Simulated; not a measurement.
# The niobium atom (sextet): density functionals in def2-SVPD, part 2 of 2

Earlier steps stand in the parts before.

## (12) BHLYP (unrestricted)

in.yaml reads:

```yaml
crystal:
  periodic: [false, false, false]
  atoms:
    - {symbol: Nb, position_ang: [0.000000, 0.000000, 0.000000]}
basis:
  gaussian: {orbitals: def2-SVPD}
magnetization: {spin_polarized: true, initial_magnetization: 5}
hamiltonian: {xc: {name: BHLYP}}
```

The run is started by

```sh
dft run in.yaml --threads 1 --pin off --events-out ev --progress --plain --max-ram 3916MiB
```

The log of the run, cut to the lines that bear on the results:

```text
Functional definition: BHLYP
  name "BHLYP"
  cite "Becke, J. Chem. Phys. 98, 1372 (1993) doi:10.1063/1.464304"
  cite "Becke, Phys. Rev. A 38, 3098 (1988) doi:10.1103/PhysRevA.38.3098"
  cite "Lee, Yang & Parr, Phys. Rev. B 37, 785 (1988) doi:10.1103/PhysRevB.37.785"
[...]
223 factors; integrals over basis functions are off by at most 2.3e-4 eV
[...]
mean field -1543.29374598 eV, -56.7149990827 hartree, gradient 2.6e-6 eV, S^2 8.750955; 14 other end points of the search recorded, 0 dependent functions left out
reference -1543.29386042 eV, -56.7150032883 hartree; 9, 4 occupied and 25, 30 virtual orbitals, 223 factors
Total energy: -1543.29386042 eV, -56.7150032883 hartree
```

Wall time 9 s (1 thread of Intel Xeon, shared host).

From the report: ⟨S²⟩ of the determinant 8.751 (pure sextet: 8.75).

## (13) CAM-B3LYP (unrestricted)

in.yaml: that of step 12 with these lines changed.

```diff
@@ -7,2 +7,2 @@
 magnetization: {spin_polarized: true, initial_magnetization: 5}
-hamiltonian: {xc: {name: BHLYP}}
+hamiltonian: {xc: {name: CAM-B3LYP}}
```

Same command.

The log of the run, cut to the lines that bear on the results:

```text
Functional definition: CAM-B3LYP
  name "CAM-B3LYP"
  cite "Yanai, Tew & Handy, Chem. Phys. Lett. 393, 51 (2004) doi:10.1016/j.cplett.2004.06.011"
  cite "Iikura, Tsuneda, Yanai & Hirao, J. Chem. Phys. 115, 3540 (2001) doi:10.1063/1.1383587"
  cite "Becke, Phys. Rev. A 38, 3098 (1988) doi:10.1103/PhysRevA.38.3098"
  cite "Lee, Yang & Parr, Phys. Rev. B 37, 785 (1988) doi:10.1103/PhysRevB.37.785"
  cite "Vosko, Wilk & Nusair, Can. J. Phys. 58, 1200 (1980) doi:10.1139/p80-159"
[...]
  # Exact exchange under (alpha + beta erf(omega r))/r, Becke's under what is left of 1/r.
[...]
322 factors; their error is unknown
75 factors; integrals over basis functions are off by at most 1.9e-4 eV
[...]
mean field -1544.40381008 eV, -56.7557931859 hartree, gradient 6.1e-6 eV, S^2 8.750667; 8 other end points of the search recorded, 0 dependent functions left out
reference -1544.40389056 eV, -56.7557961433 hartree; 9, 4 occupied and 25, 30 virtual orbitals, 322 factors
Total energy: -1544.40389056 eV, -56.7557961433 hartree
```

Run time: 13 s. Hardware: 1 thread of Intel Xeon, shared host.

From the report: ⟨S²⟩ of the determinant 8.751 (pure sextet: 8.75).

## (14) wB97X-V (unrestricted)

in.yaml: that of step 13 with these lines changed.

```diff
@@ -7,2 +7,2 @@
 magnetization: {spin_polarized: true, initial_magnetization: 5}
-hamiltonian: {xc: {name: CAM-B3LYP}}
+hamiltonian: {xc: {name: wB97X-V}}
```

Same command.

The log of the run, cut to the lines that bear on the results:

```text
Functional definition: wB97X-V
  name "wB97X-V"
  cite "Mardirossian & Head-Gordon, Phys. Chem. Chem. Phys. 16, 9904 (2014) doi:10.1039/C3CP54374A"
  cite "Becke, J. Chem. Phys. 107, 8554 (1997) doi:10.1063/1.475007"
  cite "Vydrov & Van Voorhis, J. Chem. Phys. 133, 244103 (2010) doi:10.1063/1.3521275"
[...]
      + integral(e_c_pw_opposite_spin*poly(b97_u_opposite, cos0, cos1)) + vv10(b, c)
322 factors; their error is unknown
74 factors; integrals over basis functions are off by at most 8.5e-5 eV
[...]
mean field -1544.27154201 eV, -56.7509324239 hartree, gradient 3.0e-6 eV, S^2 8.751268; 7 other end points of the search recorded, 0 dependent functions left out
reference -1544.27154415 eV, -56.7509325028 hartree; 9, 4 occupied and 25, 30 virtual orbitals, 322 factors
Total energy: -1544.27154415 eV, -56.7509325028 hartree
```

Run time: 18 s. Hardware: 1 thread of Intel Xeon, shared host.

From the report: ⟨S²⟩ of the determinant 8.751 (pure sextet: 8.75).

## (15) wB97M-V (unrestricted)

in.yaml: that of step 14 with these lines changed.

```diff
@@ -7,2 +7,3 @@
 magnetization: {spin_polarized: true, initial_magnetization: 5}
-hamiltonian: {xc: {name: wB97X-V}}
+hamiltonian: {xc: {name: wB97M-V}}
+output: {orbitals: {seedname: orbitals}}
```

Launched as before.

The log of the run, cut to the lines that bear on the results:

```text
Functional definition: wB97M-V
  name "wB97M-V"
  cite "Mardirossian & Head-Gordon, J. Chem. Phys. 144, 214110 (2016) doi:10.1063/1.4952647"
  cite "Becke, J. Chem. Phys. 107, 8554 (1997) doi:10.1063/1.475007"
  cite "Vydrov & Van Voorhis, J. Chem. Phys. 133, 244103 (2010) doi:10.1063/1.3521275"
  # Of w^i u^j: cxij and so on, Table III.
[...]
  gx(w, u) = 1 - cx + cx01*u + cx10*w
  gss(w, u) = css00 + css04*u^4 + css10*w + css20*w^2 + css43*w^4*u^3
  gos(w, u) = cos00 + cos10*w + (cos20 + cos21*u)*w^2 + (cos60 + cos61*u)*w^6
[...]
      + integral(e_c_pw_mod_opposite_spin*gos(b97_w_opposite, b97_u_opposite)) + vv10(b, c)
322 factors; their error is unknown
74 factors; integrals over basis functions are off by at most 8.5e-5 eV
[...]
mean field -1543.36139647 eV, -56.7174851925 hartree, gradient 6.8e-6 eV, S^2 8.751482; 7 other end points of the search recorded, 0 dependent functions left out
reference -1543.36142660 eV, -56.7174862997 hartree; 9, 4 occupied and 25, 30 virtual orbitals, 322 factors
Total energy: -1543.36142660 eV, -56.7174862997 hartree
```

Wall time 11 s (1 thread of Intel Xeon, shared host).

From the report: ⟨S²⟩ of the determinant 8.751 (pure sextet: 8.75).

## (16) HSE06 (unrestricted)

in.yaml: that of step 15 with these lines changed.

```diff
@@ -7,3 +7,2 @@
 magnetization: {spin_polarized: true, initial_magnetization: 5}
-hamiltonian: {xc: {name: wB97M-V}}
-output: {orbitals: {seedname: orbitals}}
+hamiltonian: {xc: {name: HSE06}}
```

Launched as before.

The log of the run, cut to the lines that bear on the results:

```text
Functional definition: HSE06
  name "HSE06"
  cite "Heyd, Scuseria & Ernzerhof, J. Chem. Phys. 118, 8207 (2003) doi:10.1063/1.1564060"
  cite "Krukau, Vydrov, Izmaylov & Scuseria, J. Chem. Phys. 125, 224106 (2006) doi:10.1063/1.2404663"
  cite "Heyd & Scuseria, J. Chem. Phys. 120, 7274 (2004) doi:10.1063/1.1668634"
  cite "Ernzerhof & Perdew, J. Chem. Phys. 109, 3313 (1998) doi:10.1063/1.476928"
  cite "Perdew, Burke & Ernzerhof, Phys. Rev. Lett. 77, 3865 (1996) doi:10.1103/PhysRevLett.77.3865"
  parent pbe
[...]
  # The whole range is PBE's own exchange, as in plane waves. The composition of these papers is wPBEh.
[...]
322 factors; their error is unknown
35 factors; integrals over basis functions are off by at most 6.7e-5 eV
[...]
mean field -1545.69652052 eV, -56.8032994185 hartree, gradient 1.0e-6 eV, S^2 8.750995; 10 other end points of the search recorded, 0 dependent functions left out
reference -1545.69655451 eV, -56.8033006673 hartree; 9, 4 occupied and 25, 30 virtual orbitals, 322 factors
Total energy: -1545.69655451 eV, -56.8033006673 hartree
```

Wall time 5.5 s (1 thread of Intel Xeon, shared host).

From the report: ⟨S²⟩ of the determinant 8.751 (pure sextet: 8.75).

## (17) B2PLYP (unrestricted)

in.yaml: that of step 16 with these lines changed.

```diff
@@ -7,2 +7,3 @@
 magnetization: {spin_polarized: true, initial_magnetization: 5}
-hamiltonian: {xc: {name: HSE06}}
+hamiltonian: {xc: {name: B2PLYP}}
+correlation: {electrons: outside_noble_gas}
```

Launched as before.

The log of the run, cut to the lines that bear on the results:

```text
Functional definition: B2PLYP
  name "B2PLYP"
  cite "Grimme, J. Chem. Phys. 124, 034108 (2006) doi:10.1063/1.2148954"
  cite "Becke, Phys. Rev. A 38, 3098 (1988) doi:10.1103/PhysRevA.38.3098"
  cite "Lee, Yang & Parr, Phys. Rev. B 37, 785 (1988) doi:10.1103/PhysRevB.37.785"
[...]
223 factors; integrals over basis functions are off by at most 2.3e-4 eV
[...]
mean field -1540.65270014 eV, -56.6179424381 hartree, gradient 8.1e-8 eV, S^2 8.751297; 14 other end points of the search recorded, 0 dependent functions left out
4 core orbitals not correlated: weight in the atoms' cores, before any rotation towards them, 1.000 or more for the frozen orbitals, at most 0.000 for the correlated occupied ones
reference -1540.65280793 eV, -56.6179463993 hartree; 5, 0 occupied and 25, 30 virtual orbitals, 223 factors
second order -1.18054318 eV of doubles, -0.00000000 eV of singles
Total energy: -1540.97155458 eV, -56.6296601229 hartree
```

Run time: 9 s. Hardware: 1 thread of Intel Xeon, shared host.

From the report: ⟨S²⟩ of the determinant 8.751 (pure sextet: 8.75).

## (18) PBE-QIDH (unrestricted)

in.yaml: that of step 17 with these lines changed.

```diff
@@ -7,3 +7,3 @@
 magnetization: {spin_polarized: true, initial_magnetization: 5}
-hamiltonian: {xc: {name: B2PLYP}}
+hamiltonian: {xc: {name: PBE-QIDH}}
 correlation: {electrons: outside_noble_gas}
```

The command is unchanged.

The log of the run, cut to the lines that bear on the results:

```text
Functional definition: PBE-QIDH
  name "PBE-QIDH"
  cite "Brémond, Sancho-García, Pérez-Jiménez & Adamo, J. Chem. Phys. 141, 031101 (2014) doi:10.1063/1.4890314"
  cite "Perdew, Burke & Ernzerhof, Phys. Rev. Lett. 77, 3865 (1996) doi:10.1103/PhysRevLett.77.3865"
[...]
223 factors; integrals over basis functions are off by at most 2.3e-4 eV
[...]
mean field -1540.87594610 eV, -56.6261465758 hartree, gradient 2.5e-6 eV, S^2 8.752419; 8 other end points of the search recorded, 0 dependent functions left out
4 core orbitals not correlated: weight in the atoms' cores, before any rotation towards them, 1.000 or more for the frozen orbitals, at most 0.000 for the correlated occupied ones
reference -1540.87595634 eV, -56.6261469521 hartree; 5, 0 occupied and 25, 30 virtual orbitals, 223 factors
second order -1.09233461 eV of doubles, -0.00000000 eV of singles
Total energy: -1541.24006787 eV, -56.6395278043 hartree
```

Run time: 3.7 s. Hardware: 1 thread of Intel Xeon, shared host.

From the report: ⟨S²⟩ of the determinant 8.752 (pure sextet: 8.75).

## (19) RPA-PBE

in.yaml reads:

```yaml
crystal:
  periodic: [false, false, false]
  atoms:
    - {symbol: Nb, position_ang: [0.000000, 0.000000, 0.000000]}
basis:
  gaussian: {orbitals: def2-SVPD}
magnetization: {spin_polarized: true, initial_magnetization: 5}
hamiltonian: {xc: {name: PBE}}
correlation: {method: rpa, electrons: outside_noble_gas}
```

Launched as before.

The log of the run, cut to the lines that bear on the results:

```text
Functional definition: PBE
  name "PBE"
  cite "Perdew, Burke & Ernzerhof, Phys. Rev. Lett. 77, 3865 (1996) doi:10.1103/PhysRevLett.77.3865"
  parent pbe
[...]
223 factors; integrals over basis functions are off by at most 2.3e-4 eV
[...]
mean field -1546.24431558 eV, -56.8234305156 hartree, gradient 9.4e-6 eV, S^2 8.750515; 13 other end points of the search recorded, 0 dependent functions left out
4 core orbitals not correlated: weight in the atoms' cores, before any rotation towards them, 1.000 or more for the frozen orbitals, at most 0.000 for the correlated occupied ones
reference -1532.18150761 eV, -56.3066318549 hartree; 5, 0 occupied and 25, 30 virtual orbitals, 223 factors
Total energy: -1535.50868271 eV, -56.4289032844 hartree
```

Run time: 5.5 s. Hardware: 1 thread of Intel Xeon, shared host.

From the report: ⟨S²⟩ of the determinant 8.751 (pure sextet: 8.75).

## (20) Side by side

```
functional  energy (eV)   ⟨S²⟩   time
     SPW92   -1541.8888  8.750  2.4 s
       PBE   -1546.2444  8.751  4.1 s
      BLYP   -1544.8944  8.750  7.5 s
    revPBE   -1547.2443  8.751  6.5 s
    r2SCAN   -1546.8469  8.752   12 s
    B97M-V   -1546.2193  8.751   26 s
      PBE0   -1545.7165  8.751  4.4 s
     B3LYP   -1546.2995  8.750    6 s
   r2SCANh   -1546.4798  8.752  9.5 s
   r2SCAN0   -1545.9360  8.752    9 s
     BHLYP   -1543.2939  8.751    9 s
 CAM-B3LYP   -1544.4039  8.751   13 s
   wB97X-V   -1544.2715  8.751   18 s
   wB97M-V   -1543.3614  8.751   11 s
     HSE06   -1545.6966  8.751  5.5 s
    B2PLYP   -1540.9716  8.751    9 s
  PBE-QIDH   -1541.2401  8.752  3.7 s
   RPA-PBE   -1535.5087  8.751  5.5 s
```

Orbital levels of the runs that wrote orbitals: PBE HOMO -3.36, LUMO -3.34 eV; PBE0 HOMO -4.48, LUMO -1.85 eV; wB97M-V HOMO -6.59, LUMO 0.32 eV.

## (21) Results

This closing draws on all 2 parts.

| quantity | value |
| --- | --- |
| spread of total energies | 11.7 eV |
| quickest, slowest | SPW92 2.4 s, B97M-V 26 s |

What this shows: Total energies of different functionals can't be ranked; only differences within one functional count. These atomic energies are the zero for atomisation energies at the same level.
